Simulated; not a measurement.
# FePt3 (Pm-3m): from the listed cell to zero pressure

Aim: the volume at which the pressure of FePt3 (Pm-3m) vanishes.

Method: DFT PBE, scalar-relativistic, plane waves, PAW.

## Step 1: The starting structure

Symmetry: Pm-3m, No. 221, cubic system. Conventional cell: a = 3.864 Å, b = 3.864 Å, c = 3.864 Å, α = 90.00°, β = 90.00°, γ = 90.00°. Fe (site symmetry m-3m) has 12 Pt at 2.73 Å as nearest neighbours. Pt (site symmetry 4/mmm) has 4 Fe at 2.73 Å and 8 Pt at 2.73 Å as nearest neighbours.

As a file:

```cif
data_structure
_symmetry_space_group_name_H-M 'Pm-3m'
_symmetry_Int_Tables_number 221
_cell_length_a 3.8640
_cell_length_b 3.8640
_cell_length_c 3.8640
_cell_angle_alpha 90.000
_cell_angle_beta 90.000
_cell_angle_gamma 90.000
_cell_volume 57.69
loop_
_atom_site_label
_atom_site_type_symbol
_atom_site_symmetry_multiplicity
_atom_site_Wyckoff_symbol
_atom_site_fract_x
_atom_site_fract_y
_atom_site_fract_z
_atom_site_occupancy
Fe1 Fe 1 a 0.00000 0.00000 0.00000 1
Pt1 Pt 3 c 0.00000 0.50000 0.50000 1
```

Starting moments: Fe 2.50 μB.

## Step 2: First run, at the start cell

input.yaml reads:

```yaml
crystal:
  lattice:
    - [3.864, 0.0, 0.0]
    - [0.0, 3.864, 0.0]
    - [0.0, 0.0, 3.864]
  atoms:
    - { symbol: Fe, position: [0.0, 0.0, 0.0], spin: 2.5 }
    - { symbol: Pt, position: [0.0, 0.5, 0.5] }
    - { symbol: Pt, position: [0.5, 0.0, 0.5] }
    - { symbol: Pt, position: [0.5, 0.5, 0.0] }
basis:
  ecutwfc: 420
  ecutrho_ratio: 4
kpoints:
  mp_grid: { grid: [10, 10, 10] }
hamiltonian:
  xc: pbe
scf:
  occupations: { method: gaussian, width: 0.05 }
output:
  forces: true
  stress: true
  eigenvalues: true
  populations: true
magnetization:
  spin_polarized: true
```

Launch:

```
> dft run input.yaml --threads 4 --pin off --max-ram 10240MiB --backend cpu --events-out ev --progress --plain --runs-dir out
```

The program printed (excerpt; [...] marks lines left out):

```text
Warning: RAYON_NUM_THREADS=4 ignored (pool sized by the plan → 4); use --threads N
[...]
Pseudopotentials: kind: paw
Pseudopotential: Fe, paw, valence charge 16, recommended cutoff 420 eV (normal), Fe.paw
Pseudopotential: Pt, paw, valence charge 18, recommended cutoff 420 eV (normal), Pt.paw
Functional definition: PBE
[...]
Crystal: 4 atoms, lattice volume = 57.691 Å³
Basis set: ecut = 420 eV, 1141 PW (Γ), exchange–correlation on 54×54×54 points (8 copies of the dense FFT grid, shifted against one another)
Bands: 44, of which v1, the nominal top of the filled ones, is band 35 counted from 1 (34 counted from 0)
Symmetry: 48 space group operations
Space group: Pm-3m (ITA 221), of the structure as read, at distance tolerance 3.9e-5 Å
Magnetic group: BNS 221.92 (UNI 1594), of the structure as read, at distance tolerance 3.9e-5 Å
k-points: 56 of 1000
[...]
Starting moments: Σ|m| = 2.5 μB on 1 of 4 sites
[...]
SCF iter   1: F=—  HF=-42050.977293 eV  |F-HF|=—  |Δ(HF+E_count)|=         —  Δρ=6.98e-2 (↑6.23e-2 ↓6.98e-2)  dr2=7.48e0  dr2_m=9.06e-1  M=3.616 μB ∫|m|=3.664 μB  β_m=0.30  ethr=3.10e-3  ⟨swp⟩=5.7  Hψ=15977  notcnv=0  defer=21
[...]
spin=Collinear: Kerker preconditioning applied to the charge; magnetization (m = ρ↑ − ρ↓) channel mixes plain (no charge-response kernel on spin).
[...]
SCF iter  13: F=-42050.261639 eV  HF=-42050.261639 eV  |F-HF|=7.71e-9  |Δ(HF+E_count)|=  5.38e-10  Δρ=2.93e-6 (↑5.69e-7 ↓2.93e-6)  dr2=8.38e-9  dr2_m=8.77e-10  M=4.315 μB ∫|m|=4.477 μB  ethr=1.59e-12  ⟨swp⟩=6.4  Hψ=17643  notcnv=0
[...]
SCF converged after 13 iterations
Magnetization: 4.3151 μB (37.1575 up, 32.8425 down)
Absolute magnetization: 4.4779 μB (∫|ρ↑−ρ↓|, with the PAW one-centre terms)
Spin contamination: 0.1004 ħ² per cell (⟨S²⟩ above its minimum at these occupations)
Per-site moments (μB) at R_I (Å): [(3.264694447697448, 1.127057498533238), (0.36597164062740545, 1.127057498533238), (0.3659716406274058, 1.127057498533238), (0.36597164062740534, 1.127057498533238)]
Free energy (F): -42050.261639 eV
[...]
E sigma→0 (E₀):  -42050.259083 eV
Entropy (-TS):   -0.005111 eV (-1.278 meV/atom)
Fermi energy:    22.317818 eV
[...]
--- Forces (eV/Å), atoms counted from 1 ---
  atom   1  Fe    -0.00000000     0.00000000     0.00000000
  atom   2  Pt     0.00000000    -0.00000000     0.00000000
  atom   3  Pt     0.00000000    -0.00000000     0.00000000
  atom   4  Pt     0.00000000     0.00000000     0.00000000
[...]
--- Stress (GPa, compression-positive) ---
        9.044508       0.000000       0.000000
       -0.000000       9.044508       0.000000
        0.000000       0.000000       9.044508
  P = ⅓ Tr σ = 9.0445 GPa (90.445 kbar)
--- Band table (eV; the first three rows and the last of 112) ---
[...]
--- Löwdin populations: 4 sites ---
  site symbol       q [e]    m [muB]
     0     Fe     15.4270     3.2176
     1     Pt     17.9586     0.3913
     2     Pt     17.9586     0.3913
     3     Pt     17.9586     0.3913
  spilling = 0.009960 (of n_electrons = 70.000000)
```

Wall time 7.3 s (4 threads of Arm Neoverse V1, shared host); peak memory 0.53 GiB.

This gives: volume 14.423 Å³/atom, pressure 9.04 GPa, no gap, moments in the atoms' spheres Fe 3.26; Pt 0.37 μB.

## Step 3: A new volume, run 2

Changes to input.yaml since step 2:

```diff
@@ -2,7 +2,7 @@
   lattice:
-    - [3.864, 0.0, 0.0]
-    - [0.0, 3.864, 0.0]
-    - [0.0, 0.0, 3.864]
+    - [3.9401515218, 0.0, 0.0]
+    - [0.0, 3.9401515218, 0.0]
+    - [0.0, 0.0, 3.9401515218]
   atoms:
-    - { symbol: Fe, position: [0.0, 0.0, 0.0], spin: 2.5 }
+    - { symbol: Fe, position: [0.0, 0.0, 0.0], spin: 3.59 }
     - { symbol: Pt, position: [0.0, 0.5, 0.5] }
```

Launch:

```
> dft run input.yaml --threads 4 --pin off --max-ram 10240MiB --backend cpu --events-out ev --progress --plain --runs-dir out
```

The program printed:

```text
Warning: RAYON_NUM_THREADS=4 ignored (pool sized by the plan → 4); use --threads N
Engine: dft, aarch64-unknown-linux-gnu
Pseudopotentials: kind: paw
Pseudopotential: Fe, paw, valence charge 16, recommended cutoff 420 eV (normal), Fe.paw
Pseudopotential: Pt, paw, valence charge 18, recommended cutoff 420 eV (normal), Pt.paw
Functional definition: PBE
  parameter kappa = 0.804
  parameter beta = 0.06672455060314922
  exchange = pbe_x(kappa = kappa, mu = beta*pi^2/3)
  correlation = pbe_c(beta = beta)
Crystal: 4 atoms, lattice volume = 61.170 Å³
Basis set: ecut = 420 eV, 1213 PW (Γ), exchange–correlation on 54×54×54 points (8 copies of the dense FFT grid, shifted against one another)
Bands: 45, of which v1, the nominal top of the filled ones, is band 35 counted from 1 (34 counted from 0)
Symmetry: 48 space group operations
Space group: Pm-3m (ITA 221), of the structure as read, at distance tolerance 3.9e-5 Å
Magnetic group: BNS 221.92 (UNI 1594), of the structure as read, at distance tolerance 3.9e-5 Å
k-points: 56 of 1000
Non-local potential: Fe, projectors of the file, l = 0: 3, l = 1: 2, l = 2: 3, l = 3: 1
Non-local potential: Pt, projectors of the file, l = 0: 3, l = 1: 2, l = 2: 2, l = 3: 1
PAW form: soft (Blöchl's): semilocal exchange-correlation on the pseudo side does not see the compensation charge
PAW one-centre angular grid: Fe, 590 points (default); XC on 64 Gauss nodes
PAW one-centre angular grid: Pt, 590 points (default); XC on 64 Gauss nodes
Initial density: superposition of atomic densities (chi_scale 0.1, normalization cell)
Starting moments: Σ|m| = 3.59 μB on 1 of 4 sites
Initial wavefunctions: pseudopotential atomic-orbital guess
Functional: x = pbe(κ = 0.804, μ = 0.2195149727645171), c = pbe(β = 0.06672455060314922)
SCF iter   1: F=—  HF=-42051.173689 eV  |F-HF|=—  |Δ(HF+E_count)|=         —  Δρ=6.11e-2 (↑3.83e-2 ↓6.11e-2)  dr2=7.16e0  dr2_m=1.09e-1  M=3.772 μB ∫|m|=3.838 μB  β_m=0.30  ethr=3.10e-3  ⟨swp⟩=5.6  Hψ=16618  notcnv=0  defer=17
Mixer restart at iter 1: flushing history
preconditioner: auto → Kerker (q_TF=auto, 2.790 Å⁻¹)  [metal: Δε(μ)=0.008 eV  Ē_g=8.690 eV  σ=0.050 eV  W_gap=0.09  n_scr=26 (ndim 8)  ℏωp=29.3 eV  f_vac=0.000  D(μ)=6.81/eV (n_scr^D=80)]
spin=Collinear: Kerker preconditioning applied to the charge; magnetization (m = ρ↑ − ρ↓) channel mixes plain (no charge-response kernel on spin).
SCF iter   2: F=—  HF=-42050.643603 eV  |F-HF|=—  |Δ(HF+E_count)|=   5.30e-1  Δρ=3.96e-2 (↑2.06e-2 ↓3.96e-2)  dr2=2.42e0  dr2_m=7.06e-2  M=3.996 μB ∫|m|=4.079 μB  β_m=0.49  ethr=3.10e-3  ⟨swp⟩=2.1  Hψ=6930  notcnv=0  defer=377
SCF iter   3: F=—  HF=-42050.272533 eV  |F-HF|=—  |Δ(HF+E_count)|=   3.71e-1  Δρ=1.08e-2 (↑9.84e-3 ↓1.08e-2)  dr2=9.57e-2  dr2_m=3.00e-2  M=4.226 μB ∫|m|=4.350 μB  β_m=0.56  ethr=3.10e-3  ⟨swp⟩=2.0  Hψ=7690  notcnv=0  defer=376
SCF iter   4: F=—  HF=-42050.293350 eV  |F-HF|=—  |Δ(HF+E_count)|=         —  Δρ=7.09e-3 (↑5.19e-3 ↓7.09e-3)  dr2=1.93e-2  dr2_m=1.25e-2  M=4.371 μB ∫|m|=4.527 μB  β_m=0.56  ethr=1.37e-4  ⟨swp⟩=2.1  Hψ=8686  notcnv=0  defer=364
Mixer restart at iter 4: flushing history
SCF iter   5: F=—  HF=-42050.297389 eV  |F-HF|=—  |Δ(HF+E_count)|=   4.04e-3  Δρ=3.41e-3 (↑3.41e-3 ↓3.16e-3)  dr2=4.50e-3  dr2_m=4.05e-3  M=4.381 μB ∫|m|=4.549 μB  β_m=0.70  ethr=2.76e-5  ⟨swp⟩=2.0  Hψ=8793  notcnv=0  defer=364
SCF iter   6: F=—  HF=-42050.298684 eV  |F-HF|=—  |Δ(HF+E_count)|=   1.30e-3  Δρ=2.68e-3 (↑1.50e-3 ↓2.68e-3)  dr2=4.60e-3  dr2_m=1.21e-3  M=4.409 μB ∫|m|=4.586 μB  β_m=0.78  ethr=6.43e-6  ⟨swp⟩=2.0  Hψ=8913  notcnv=0  defer=364
SCF iter   7: F=—  HF=-42050.299825 eV  |F-HF|=—  |Δ(HF+E_count)|=   1.14e-3  Δρ=6.30e-4 (↑2.34e-4 ↓6.30e-4)  dr2=5.37e-4  dr2_m=4.64e-5  M=4.419 μB ∫|m|=4.604 μB  β_m=0.89  ethr=6.43e-6  ⟨swp⟩=2.0  Hψ=8587  notcnv=0  defer=364
SCF iter   8: F=—  HF=-42050.299753 eV  |F-HF|=—  |Δ(HF+E_count)|=   7.21e-5  Δρ=3.80e-4 (↑6.47e-5 ↓3.80e-4)  dr2=7.44e-5  dr2_m=1.98e-5  M=4.416 μB ∫|m|=4.601 μB  β_m=0.94  ethr=7.67e-7  ⟨swp⟩=1.9  Hψ=6307  notcnv=0  defer=364
SCF iter   9: F=—  HF=-42050.299790 eV  |F-HF|=—  |Δ(HF+E_count)|=   3.65e-5  Δρ=2.20e-4 (↑4.40e-5 ↓2.20e-4)  dr2=3.80e-5  dr2_m=4.90e-6  M=4.416 μB ∫|m|=4.601 μB  β_m=0.97  ethr=1.06e-7  ⟨swp⟩=1.6  Hψ=5778  notcnv=0  defer=358
SCF iter  10: F=—  HF=-42050.299793 eV  |F-HF|=—  |Δ(HF+E_count)|=   3.49e-6  Δρ=2.03e-5 (↑7.04e-6 ↓2.03e-5)  dr2=3.45e-7  dr2_m=5.94e-8  M=4.416 μB ∫|m|=4.602 μB  β_m=0.97  ethr=5.43e-8  ⟨swp⟩=1.9  Hψ=6040  notcnv=0  defer=358
SCF iter  11: F=—  HF=-42050.299793 eV  |F-HF|=—  |Δ(HF+E_count)|=   2.59e-8  Δρ=5.51e-6 (↑3.24e-6 ↓5.51e-6)  dr2=4.10e-8  dr2_m=1.03e-9  M=4.416 μB ∫|m|=4.602 μB  β_m=0.99  ethr=4.93e-10  ⟨swp⟩=2.1  Hψ=7403  notcnv=0  defer=358
SCF iter  12: F=—  HF=-42050.299793 eV  |F-HF|=—  |Δ(HF+E_count)|=   2.88e-9  Δρ=1.08e-5 (↑1.99e-6 ↓1.08e-5)  dr2=1.23e-7  dr2_m=1.27e-8  M=4.416 μB ∫|m|=4.602 μB  β_m=0.99  ethr=5.86e-11  ⟨swp⟩=2.0  Hψ=5937  notcnv=0  defer=358
SCF iter  13: F=-42050.299793 eV  HF=-42050.299793 eV  |F-HF|=1.24e-8  |Δ(HF+E_count)|=   4.58e-9  Δρ=3.50e-6 (↑7.27e-7 ↓3.50e-6)  dr2=1.32e-8  dr2_m=1.17e-9  M=4.416 μB ∫|m|=4.602 μB  ethr=5.86e-11  ⟨swp⟩=6.6  Hψ=15335  notcnv=0
SCF 1 converged in 13 iterations: F = -42050.299793 eV  dr2 = 1.32e-8
SCF converged after 13 iterations
Magnetization: 4.4162 μB (37.2081 up, 32.7919 down)
Absolute magnetization: 4.6026 μB (∫|ρ↑−ρ↓|, with the PAW one-centre terms)
Spin contamination: 0.1092 ħ² per cell (⟨S²⟩ above its minimum at these occupations)
Per-site moments (μB) at R_I (Å): [(3.343880946904365, 1.1492694922365008), (0.3783526415555716, 1.1492694922365008), (0.3783526415555713, 1.1492694922365008), (0.37835264155557136, 1.1492694922365008)]
Free energy (F): -42050.299793 eV
Harris-Foulkes:  -42050.299793 eV  (|F-HF|=1.24e-8)
Internal energy: -42050.294788 eV  (E = F + TS)
E sigma→0 (E₀):  -42050.297291 eV
Entropy (-TS):   -0.005005 eV (-1.251 meV/atom)
Fermi energy:    20.690398 eV
--- Per-component energies (eV) ---
  E_band       = -722.310073
  E_kinetic    = 2252.290081
  E_local      = -6865.125293  (includes V_loc(G=0)·N_el)
  E_nonlocal   = 822.867991
  E_hartree    = 2645.739445
  E_xc         = -900.604050
  E_vxc        = -1056.736689  (∫ρ·V_xc dr)
  E_paw        = -29730.176849  (= ΣΔE_a)
  E_vpaw       = -1167.083503  (= ΣTr[D̂ρ^β])
  E_aug_tail   = 0.001438  (compensation charges beyond the density's cutoff)
  E_ewald      = -10275.287550
  E_smearing   = -0.005005  (= −TS)
  E_closure    = -0.000000  (closes the sum)
  Σ components = -42050.299793   (vs F -42050.299793, Δ=0.00e0)
--- Forces (eV/Å), atoms counted from 1 ---
  atom   1  Fe    -0.00000000     0.00000000     0.00000000
  atom   2  Pt     0.00000000    -0.00000000     0.00000000
  atom   3  Pt     0.00000000    -0.00000000     0.00000000
  atom   4  Pt     0.00000000     0.00000000     0.00000000
  max |Σ_I F_I| component: 2.04e-28 eV/Å
--- Stress (GPa, compression-positive) ---
       -4.712153       0.000000       0.000000
       -0.000000      -4.712153       0.000000
        0.000000       0.000000      -4.712153
  P = ⅓ Tr σ = -4.7122 GPa (-47.122 kbar)
--- Band table (eV; the first three rows and the last of 112) ---
  k-point 0 ↑: bands = ["-77.8836", "-77.8527", "-77.8527", "-69.0627", "-35.0870", "-35.0870", "-35.0870", "-32.2678", "-32.2678", "-32.2678", "-32.0708", "-32.0708", "-32.0708", "-31.9688", "-31.9688", "-31.9688", "11.0317", "13.8244", "14.3263", "14.3263", "14.5737", "14.5737", "14.5737", "16.9522", "16.9522", "16.9522", "18.1748", "18.1748", "19.5508", "19.5508", "19.5508", "19.8038", "19.8038", "20.5611", "21.0145", "21.0145", "21.0145", "22.2502", "22.2502", "22.2502", "28.4636", "28.4636", "29.6120", "31.2304", "31.2304"]
  k-point 1 ↑: bands = ["-77.8830", "-77.8534", "-77.8527", "-69.0627", "-35.0869", "-35.0869", "-35.0869", "-32.2638", "-32.2638", "-32.2610", "-32.0720", "-32.0720", "-32.0711", "-31.9766", "-31.9719", "-31.9719", "11.1576", "13.9047", "14.3649", "14.4189", "14.6196", "14.6447", "14.6447", "16.8894", "17.0021", "17.0021", "18.1163", "18.1904", "19.2967", "19.2967", "19.5429", "19.6760", "19.7811", "20.4536", "20.5389", "20.5389", "21.0148", "21.6298", "22.9294", "22.9294", "28.4124", "28.5985", "29.9744", "31.2911", "31.2911"]
  k-point 2 ↑: bands = ["-77.8810", "-77.8553", "-77.8527", "-69.0627", "-35.0867", "-35.0867", "-35.0866", "-32.2527", "-32.2527", "-32.2411", "-32.0754", "-32.0754", "-32.0718", "-31.9992", "-31.9801", "-31.9801", "11.5268", "14.1238", "14.4677", "14.6820", "14.7534", "14.8562", "14.8562", "16.7109", "17.1500", "17.1500", "17.9515", "18.2350", "18.6373", "18.6373", "19.3104", "19.5236", "19.6988", "19.9192", "19.9192", "20.1649", "20.3405", "21.0156", "24.0957", "24.0957", "28.2202", "28.2733", "31.0692", "31.0692", "31.4597"]
  k-point 55 ↓: bands = ["-77.6369", "-77.6369", "-77.6369", "-65.2538", "-32.1107", "-31.9639", "-31.9639", "-31.9639", "-31.7268", "-31.7268", "-31.6880", "-31.6880", "-31.6880", "-31.3420", "-31.3420", "-31.3420", "14.2143", "14.2456", "14.2456", "14.2456", "17.0661", "17.0661", "17.0661", "17.8839", "17.8839", "17.8839", "18.5744", "18.5744", "20.0995", "20.0995", "20.0995", "20.3301", "20.8932", "20.8932", "20.8932", "21.4254", "21.4254", "21.4254", "21.6684", "21.6684", "25.9569", "25.9569", "25.9569", "27.7105", "35.4215"]
--- Löwdin populations: 4 sites ---
  site symbol       q [e]    m [muB]
     0     Fe     15.3822     3.2933
     1     Pt     17.9773     0.4012
     2     Pt     17.9773     0.4012
     3     Pt     17.9773     0.4012
  spilling = 0.009800 (of n_electrons = 70.000000)
```

Run time: 8.2 s. Hardware: 4 threads of Arm Neoverse V1, shared host; peak memory 0.55 GiB.

In short: volume 15.293 Å³/atom, pressure -4.71 GPa, a metal on this mesh, moments in the atoms' spheres Fe 3.34; Pt 0.38 μB.

(Part 1 of 2 ends here.)
